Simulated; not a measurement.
# CuTe: structure and electronic properties, part 3 of 4

This session takes CuTe and sets out to find the equilibrium cell and repeat the electronic structure at other levels of theory.

unnamed code; DFT PBE+D3(BJ), scalar-relativistic, plane waves, PAW. Earlier steps stand in the parts before. Steps at another level of theory say so in their titles or inputs.

## Step 4: Level of theory: HSE06

Contents of input.yaml:

```yaml
crystal:
  lattice:
    - [3.1585498334, 0.0, 0.0]
    - [0.0, 3.973500443, 0.0]
    - [0.0, 0.0, 6.7942654543]
  atoms:
    - { symbol: Cu, position: [0.0, 0.5, 0.4574455083] }
    - { symbol: Cu, position: [0.5, 0.0, 0.5425544917] }
    - { symbol: Te, position: [0.0, 0.0, 0.2133304393] }
    - { symbol: Te, position: [0.5, 0.5, 0.7866695607] }
basis:
  ecutwfc: 420
kpoints:
  mp_grid: { grid: [8, 6, 4] }
  band_path:
    path:
      - [[0.0, 0.0, 0.0], [0.5, 0.0, 0.0], [0.5, 0.5, 0.0], [0.0, 0.5, 0.0], [0.0, 0.0, 0.0], [0.0, 0.0, 0.5], [0.5, 0.0, 0.5], [0.5, 0.5, 0.5], [0.0, 0.5, 0.5], [0.0, 0.0, 0.5]]
      - [[0.5, 0.0, 0.0], [0.5, 0.0, 0.5]]
      - [[0.0, 0.5, 0.0], [0.0, 0.5, 0.5]]
      - [[0.5, 0.5, 0.0], [0.5, 0.5, 0.5]]
    npoints: 4
hamiltonian:
  xc: hse06
scf:
  occupations: { method: gaussian, width: 0.1 }
output:
  forces: true
  stress: true
  eigenvalues: true
  populations: true
  dos: { projected: true, de: 0.02 }
  bader: false
  write_density: true
  write_potential: true
  elf: true
  volumetric_format: npy
```

Launch:

```console
$ dft run input.yaml --threads 2 --pin off --max-ram 5120MiB --backend cpu --events-out ev --progress --plain --runs-dir out
```

Output:

```text
Warning: output.stress: scf.convergence.dr2_threshold = 1e-7 eV (the SCF's general default) is looser than the 4e-10 eV advised for a printed stress (1e-10 eV for each atom of the cell: 4). What an SCF threshold leaves in a stress goes as its square root, and in the free energy as the threshold itself, and one threshold admits the most on a small cell: of the crystals measured, under no hybrid functional and no lock of the moments, on runs that ended without the residual-converged pass, on stresses that held no estimate of that error, the worst erred by over 100 MPa in a component at 1e-7 eV an atom and by under 5 at 1e-10. Set scf.convergence.dr2_threshold to 4e-10 eV or tighter. The threshold is an SCF's pass mark: one that does not reach it within its budget of iterations ends unconverged, or closes short of it on a stop that the run arms, and scf.convergence.dr2_threshold's page says what that costs each kind of run
Warning: output.stress: scf.exx.energy_threshold = 1e-6 eV is looser than the 4e-8 eV advised for a stress under a hybrid functional (1e-8 eV for each atom of the cell: 4). Every SCF of the exchange loop can meet its threshold on dr2 while the loop round them stops early: no threshold on dr2 bounds what that leaves in the stress. Set scf.exx.energy_threshold to 4e-8 eV or tighter. The threshold is the loop's pass mark: a loop that does not reach it within its budget of cycles ends unconverged, and scf.exx.energy_threshold's page has the law
Warning: RAYON_NUM_THREADS=2 ignored (pool sized by the plan → 2); use --threads N
Engine: dft, aarch64-unknown-linux-gnu
Pseudopotentials: kind: paw
Pseudopotential: Cu, paw, valence charge 19, recommended cutoff 420 eV (normal), Cu.paw
Pseudopotential: Te, paw, valence charge 16, recommended cutoff 420 eV (normal), Te.paw
Functional definition: HSE06
  parameter a = 0.25
  parameter omega = 0.11/bohr
  exchange = pbe_x - a*pbe_x_sr(omega) + a*exact_x_sr(omega)
  correlation = pbe_c
Crystal: 4 atoms, lattice volume = 85.271 Å³
Basis set: ecut = 420 eV, 1693 PW (Γ), exchange–correlation on 48×54×96 points (8 copies of the dense FFT grid, shifted against one another)
Bands: 42, of which v1, the nominal top of the filled ones, is band 35 counted from 1 (34 counted from 0)
Symmetry: 8 space group operations
Space group: Pmmn (ITA 59), of the structure as read, at distance tolerance 4.4e-5 Å
k-points: 60 of 192
Non-local potential: Cu, projectors of the file, l = 0: 3, l = 1: 2, l = 2: 3, l = 3: 1
Non-local potential: Te, projectors of the file, l = 0: 2, l = 1: 2, l = 2: 2, l = 3: 2
PAW form: soft (Blöchl's): semilocal exchange-correlation on the pseudo side does not see the compensation charge
PAW frozen core: Cu, regenerated for the run's functional, and the local potential with it (the file was generated under x = pbe(κ = 0.804, μ = 0.2195149727645171), c = pbe(β = 0.06672455060314922))
PAW frozen core: Te, regenerated for the run's functional, and the local potential with it (the file was generated under x = pbe(κ = 0.804, μ = 0.2195149727645171), c = pbe(β = 0.06672455060314922))
PAW one-centre angular grid: Cu, 590 points (default); XC on 64 Gauss nodes
PAW one-centre angular grid: Te, 590 points (default); XC on 64 Gauss nodes
Initial density: superposition of atomic densities (neutral atoms: chi_scale 0, normalization atom), corrected by the library's trained network
Initial wavefunctions: pseudopotential atomic-orbital guess
Functional: x = pbe(κ = 0.804, μ = 0.2195149727645171), c = pbe(β = 0.06672455060314922), warm-up for x = pbe(κ = 0.804, μ = 0.2195149727645171) + 0.25 (exact − pbe) at short range (hse, ω = 0.20786987370883472 Å⁻¹), c = pbe(β = 0.06672455060314922); HSE06 as pw.x's `hse` composes it (authors' and Libxc's form: `xc: wpbeh`)
SCF iter   1: F=—  HF=-27210.450993 eV  |F-HF|=—  |Δ(HF+E_count)|=         —  Δρ=1.92e-3  dr2=4.96e-3  ethr=1.77e-3  ⟨swp⟩=9.7  Hψ=10921  notcnv=1
preconditioner: auto → Kerker (q_TF=auto, 2.640 Å⁻¹)  [metal: Δε(μ)=0.006 eV  Ē_g=8.701 eV  σ=0.100 eV  W_gap=0.03  n_scr=24 (ndim 8)  ℏωp=23.4 eV  f_vac=0.042  D(μ)=1.78/eV (n_scr^D=10)]
SCF iter   2: F=—  HF=-27210.451814 eV  |F-HF|=—  |Δ(HF+E_count)|=   8.21e-4  Δρ=1.56e-3  dr2=2.19e-3  ethr=7.09e-6  ⟨swp⟩=4.1  Hψ=6371  notcnv=0  defer=20
SCF iter   3: F=—  HF=-27210.451982 eV  |F-HF|=—  |Δ(HF+E_count)|=   1.68e-4  Δρ=1.36e-3  dr2=2.33e-3  ethr=3.13e-6  ⟨swp⟩=3.7  Hψ=5548  notcnv=0  defer=7
iter 4 solved again at ethr=2.59e-7 eV; its pass at ethr=3.13e-6 eV (dr2=1.81e-4 eV) is discarded
SCF iter   4: F=—  HF=-27210.451703 eV  |F-HF|=—  |Δ(HF+E_count)|=   2.79e-4  Δρ=2.55e-4  dr2=1.67e-4  ethr=2.59e-7  ⟨swp⟩=3.2  Hψ=10001  notcnv=0  defer=3
SCF iter   5: F=—  HF=-27210.451700 eV  |F-HF|=—  |Δ(HF+E_count)|=   3.06e-6  Δρ=9.33e-5  dr2=1.88e-5  ethr=2.39e-7  ⟨swp⟩=2.9  Hψ=4795  notcnv=0  defer=3
SCF iter   6: F=—  HF=-27210.451701 eV  |F-HF|=—  |Δ(HF+E_count)|=   9.49e-7  Δρ=3.40e-5  dr2=1.18e-6  ethr=2.69e-8  ⟨swp⟩=3.1  Hψ=5348  notcnv=0  defer=4
SCF iter   7: F=—  HF=-27210.451701 eV  |F-HF|=—  |Δ(HF+E_count)|=   4.51e-7  Δρ=3.36e-5  dr2=7.85e-7  ethr=1.68e-9  ⟨swp⟩=3.1  Hψ=6132  notcnv=0  defer=3
SCF iter   8: F=—  HF=-27210.451701 eV  |F-HF|=—  |Δ(HF+E_count)|=   2.58e-8  Δρ=9.97e-6  dr2=6.55e-8  ethr=1.12e-9  ⟨swp⟩=2.6  Hψ=4685  notcnv=0  defer=3
SCF iter   9: F=—  HF=-27210.451701 eV  |F-HF|=—  |Δ(HF+E_count)|=   3.43e-9  Δρ=5.07e-6  dr2=1.47e-8  ethr=9.35e-11  ⟨swp⟩=3.8  Hψ=5812  notcnv=0  defer=3
[... 2 lines left out ...]
SCF 1 converged in 11 iterations: F = -27210.451701 eV  dr2 = 4.64e-10
Initial density: handed on by an earlier stage of this run
Initial wavefunctions: those handed on with the density
Functional: x = pbe(κ = 0.804, μ = 0.2195149727645171) + 0.25 (exact − pbe) at short range (hse, ω = 0.20786987370883472 Å⁻¹), c = pbe(β = 0.06672455060314922); HSE06 as pw.x's `hse` composes it (authors' and Libxc's form: `xc: wpbeh`)
Exchange kernel: α = 0.2500, screened, ω = 0.2079 Å⁻¹, Wigner–Seitz truncation, v(0) = 1046.8447 eV·Å³, q-mesh 8×6×4, nearest image of the exchange supercell L = 23.84 Å, pair-density grid 18×24×36, without the augmentation charges, whose exchange is taken in its separable form by FFT convolution over the k-point mesh (sized by the pseudopotential files, 24×27×48 at the most), smooth part of the exact exchange by density-matrix convolution
Frozen-core exchange: fock
[... 2 lines left out ...]
preconditioner: auto → Kerker (q_TF=auto, 2.640 Å⁻¹)  [metal: Δε(μ)=0.045 eV  Ē_g=10.784 eV  σ=0.100 eV  W_gap=0.24  n_scr=24 (ndim 8)  ℏωp=23.4 eV  f_vac=0.039  D(μ)=1.38/eV (n_scr^D=4)]
[... 8 lines left out ...]
SCF iter  10: F=-27217.534389 eV  HF=-27217.534390 eV  |F-HF|=1.97e-6  |Δ(HF+E_count)|=   3.12e-6  Δρ=5.38e-5  dr2=4.04e-6  ethr=2.50e-8  ⟨swp⟩=3.2  Hψ=6031  notcnv=0  defer=3
SCF 2 stopped early in 10 iterations: F = -27217.534389 eV  dr2 = 4.04e-6
  Residual-converged pass: ⟨swp⟩=4.0  Hψ=8110  notcnv=0  max |occ|·‖R‖ = 6.4e-6 eV (tolerance 6.7e-6 eV)  dr2=3.94e-6  dr2_onsite=3.84e-7  max |Δocc| = 1.3e-8
hybrid outer 1: dexx = +2.979e-2 eV, tail = 2.72e-4 eV
Exchange kernel: α = 0.2500, screened, ω = 0.2079 Å⁻¹, Wigner–Seitz truncation, v(0) = 1046.8447 eV·Å³, q-mesh 8×6×4, nearest image of the exchange supercell L = 23.84 Å, pair-density grid 18×24×36, without the augmentation charges, whose exchange is taken in its separable form by FFT convolution over the k-point mesh (sized by the pseudopotential files, 24×27×48 at the most), smooth part of the exact exchange by density-matrix convolution
Frozen-core exchange: fock
SCF iter   1: F=—  HF=-27217.534655 eV  |F-HF|=—  |Δ(HF+E_count)|=         —  Δρ=9.82e-5  dr2=4.39e-6  ethr=1.94e-6  ⟨swp⟩=4.9  Hψ=5493  notcnv=0
preconditioner: auto → Kerker (q_TF=auto, 2.640 Å⁻¹)  [metal: Δε(μ)=0.018 eV  Ē_g=10.371 eV  σ=0.100 eV  W_gap=0.10  n_scr=24 (ndim 8)  ℏωp=23.4 eV  f_vac=0.039  D(μ)=1.42/eV (n_scr^D=4)]
SCF iter   2: F=—  HF=-27217.534658 eV  |F-HF|=—  |Δ(HF+E_count)|=   2.62e-6  Δρ=1.92e-5  dr2=3.09e-7  ethr=6.04e-9  ⟨swp⟩=4.0  Hψ=7705  notcnv=0
SCF iter   3: F=—  HF=-27217.534659 eV  |F-HF|=—  |Δ(HF+E_count)|=   9.60e-7  Δρ=5.82e-6  dr2=4.58e-8  ethr=2.50e-10  ⟨swp⟩=4.5  Hψ=7502  notcnv=0  defer=19
SCF iter   4: F=—  HF=-27217.534659 eV  |F-HF|=—  |Δ(HF+E_count)|=   1.25e-8  Δρ=3.13e-6  dr2=6.97e-9  ethr=5.10e-11  ⟨swp⟩=3.1  Hψ=5139  notcnv=0  defer=3
SCF iter   5: F=—  HF=-27217.534659 eV  |F-HF|=—  |Δ(HF+E_count)|=   1.40e-8  Δρ=1.96e-6  dr2=3.51e-9  ethr=7.77e-12  ⟨swp⟩=4.7  Hψ=6985  notcnv=0  defer=33
SCF iter   6: F=-27217.534659 eV  HF=-27217.534659 eV  |F-HF|=2.18e-11  |Δ(HF+E_count)|=  9.82e-10  Δρ=2.97e-7  dr2=1.53e-10  ethr=4.74e-12  ⟨swp⟩=3.2  Hψ=5466  notcnv=0  defer=13
SCF 3 converged in 6 iterations: F = -27217.534659 eV  dr2 = 1.53e-10
  Residual-converged pass: ⟨swp⟩=3.2  Hψ=6724  notcnv=0  max |occ|·‖R‖ = 2.7e-7 eV (tolerance 2.7e-7 eV)  dr2=1.48e-10  dr2_onsite=2.79e-11  max |Δocc| = 1.3e-12
hybrid outer 2: dexx = +1.527e-6 eV, tail = 1.23e-7 eV, Δε = 1.01e-2 eV (about 3.92e-4 eV left of the loop's levels), ΔF = 3.86e-3 eV/Å (tail 1.44e-3)
Exchange kernel: α = 0.2500, screened, ω = 0.2079 Å⁻¹, Wigner–Seitz truncation, v(0) = 1046.8447 eV·Å³, q-mesh 8×6×4, nearest image of the exchange supercell L = 23.84 Å, pair-density grid 18×24×36, without the augmentation charges, whose exchange is taken in its separable form by FFT convolution over the k-point mesh (sized by the pseudopotential files, 24×27×48 at the most), smooth part of the exact exchange by density-matrix convolution
Frozen-core exchange: fock
SCF iter   1: F=—  HF=-27217.534659 eV  |F-HF|=—  |Δ(HF+E_count)|=         —  Δρ=5.55e-6  dr2=1.75e-8  ethr=8.79e-10  ⟨swp⟩=7.5  Hψ=5859  notcnv=0
preconditioner: auto → Kerker (q_TF=auto, 2.640 Å⁻¹)  [metal: Δε(μ)=0.018 eV  Ē_g=10.372 eV  σ=0.100 eV  W_gap=0.10  n_scr=24 (ndim 8)  ℏωp=23.4 eV  f_vac=0.039  D(μ)=1.42/eV (n_scr^D=4)]
SCF iter   2: F=—  HF=-27217.534659 eV  |F-HF|=—  |Δ(HF+E_count)|=   3.43e-9  Δρ=4.70e-7  dr2=3.22e-10  ethr=2.43e-11  ⟨swp⟩=3.1  Hψ=5473  notcnv=0
SCF iter   3: F=-27217.534659 eV  HF=-27217.534659 eV  |F-HF|=1.75e-10  |Δ(HF+E_count)|=   1.78e-9  Δρ=6.29e-7  dr2=2.21e-10  ethr=2.49e-12 (applied; sched 1.00e-12)  ⟨swp⟩=3.6  Hψ=5933  notcnv=0
SCF 4 converged in 3 iterations: F = -27217.534659 eV  dr2 = 2.21e-10
  Residual-converged pass: ⟨swp⟩=3.1  Hψ=6300  notcnv=0  max |occ|·‖R‖ = 2.7e-7 eV (tolerance 2.7e-7 eV)  dr2=2.17e-10  dr2_onsite=4.17e-11  max |Δocc| = 5.5e-13
hybrid outer 3: dexx = +2.310e-9 eV, tail = 5.83e-10 eV, Δε = 2.44e-4 eV (about 2.99e-5 eV left of the loop's levels), ΔF = 1.46e-4 eV/Å (tail 1.39e-4)
NSCF: frozen V_eff on 52 k-points
```

Run time: 23 min. Hardware: 2 threads of Arm Neoverse V2, shared host.

Time ran out before the run ended; nothing from it is used below.

(Part 3 of 4 ends here.)
